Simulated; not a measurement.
# HoHgBr4: a trial structure relaxed, part 3 of 3

The task: take a trial cell of HoHgBr4 to zero force and stress.

DFT PBE, scalar-relativistic, plane waves, PAW; 4f electrons in the core of a trivalent norm-conserving potential. Earlier steps stand in the parts before.

**4. Changing settings: dr2_threshold 1.0e-06, ecutwfc left out**

Contents of input.yaml:

```yaml
crystal:
  lattice:
    - [0.0, 4.4367197981, 4.4367197981]
    - [4.4367197981, 0.0, 4.4367197981]
    - [4.4367197981, 4.4367197981, 0.0]
  atoms:
    - { symbol: Ho, position: [0.75, 0.75, 0.75] }
    - { symbol: Hg, position: [0.0, 0.0, 0.0] }
    - { symbol: Br, position: [0.3756014011, 0.3756014011, 0.8731957967] }
    - { symbol: Br, position: [0.3756014011, 0.3756014011, 0.3756014011] }
    - { symbol: Br, position: [0.8731957967, 0.3756014011, 0.3756014011] }
    - { symbol: Br, position: [0.3756014011, 0.8731957967, 0.3756014011] }
kpoints:
  mp_grid: { grid: [8, 8, 8] }
hamiltonian:
  xc: pbe
  pseudopotentials:
    kind: paw
    paw: { Ho: "pseudopotentials/pbe/nc/lanthanide_3plus/Ho.nc.paw" }
scf:
  occupations: { method: gaussian, width: 0.1 }
  convergence: { dr2_threshold: 1.0e-06 }
output:
  forces: true
  eigenvalues: true
  stress: true
```

Launch:

```
$ dft run input.yaml --threads 1 --pin off --max-ram 2560MiB --backend cpu --events-out ev --progress --plain --runs-dir out
```

The log of the run, cut to the lines that bear on the results:

```text
Warning: scf.convergence.dr2_threshold = 1e-6 eV is looser than this run's default, which is 1e-7 eV or tighter. The error in the forces grows as the threshold's square root, so leave the key out unless less accurate forces are enough
Warning: output.stress: scf.convergence.dr2_threshold = 1e-6 eV is looser than the 6e-10 eV advised for a printed stress (1e-10 eV for each atom of the cell: 6). What an SCF threshold leaves in a stress goes as its square root, and in the free energy as the threshold itself, and one [...]
Warning: RAYON_NUM_THREADS=1 ignored (pool sized by the plan → 1); use --threads N
[...]
Free energy (F): -26147.916628 eV
[...]
E sigma→0 (E₀):  -26147.896770 eV
Entropy (-TS):   -0.039717 eV (-6.620 meV/atom)
Fermi energy:    6.954549 eV
[...]
--- Forces (eV/Å), atoms counted from 1 ---
  atom   1  Ho     0.00000000    -0.00000000    -0.00000000
  atom   2  Hg    -0.00000000     0.00000000     0.00000000
  atom   3  Br     0.00036585     0.00036585    -0.00036585
  atom   4  Br    -0.00036585    -0.00036585    -0.00036585
  atom   5  Br    -0.00036585     0.00036585     0.00036585
  atom   6  Br     0.00036585    -0.00036585     0.00036585
[...]
--- Stress (GPa, compression-positive) ---
       -0.001765       0.000000       0.000000
        0.000000      -0.001765      -0.000000
       -0.000000      -0.000000      -0.001765
  P = ⅓ Tr σ = -0.0018 GPa (-0.018 kbar)
--- Band table (eV; the first three rows and the last of 29) ---
[...]
```

Run time: 55 s. Hardware: 1 thread of Intel Xeon at 2.50GHz (Skylake/Cascade Lake), shared host; peak memory 0.64 GiB.

```csv
run,ending,energy change,pressure (GPa),gap (eV),force (eV/Å),cycles,time
step 3,converged,0,0.0,0.00,0.00,-,5.3 min
variant,converged,0.0 meV/atom,0.0,0.00,0.00,9,55 s
```

Changing the convergence setting and cutoff hardly moves the energy: 0.0 meV/atom.

**5. Results**

What follows sums up all 3 parts. Changes of volume or cell count from the first structure of part 1.

| quantity | value |
| --- | --- |
| symmetry at the end (tolerance 0.05 Å) | space group F-43m (No. 216) |
| conventional cell | a = 8.873 Å, b = 8.873 Å, c = 8.873 Å, α = 90.00°, β = 90.00°, γ = 90.00° |
| volume | 29.11 Å³/atom |
| energy over the elements | -0.06 eV/atom |
| gap on the mesh | none (metal) |

What this shows: The space group F-43m (No. 216) is kept, and the volume per atom shrinks by 3.1 % from the first guess. A negative formation energy is needed for stability but isn't enough; other structures and compounds were not set against it here. No finished test with a distortion of lower symmetry is shown, so the end may be a saddle point. Spin-orbit coupling is left out for Hg, Ho. Spin polarisation is off in the runs that give these values; a magnetic solution could lie lower. The lanthanide's 4f electrons sit in the core of its potential, so it is trivalent by construction and shows no f bands or moments.

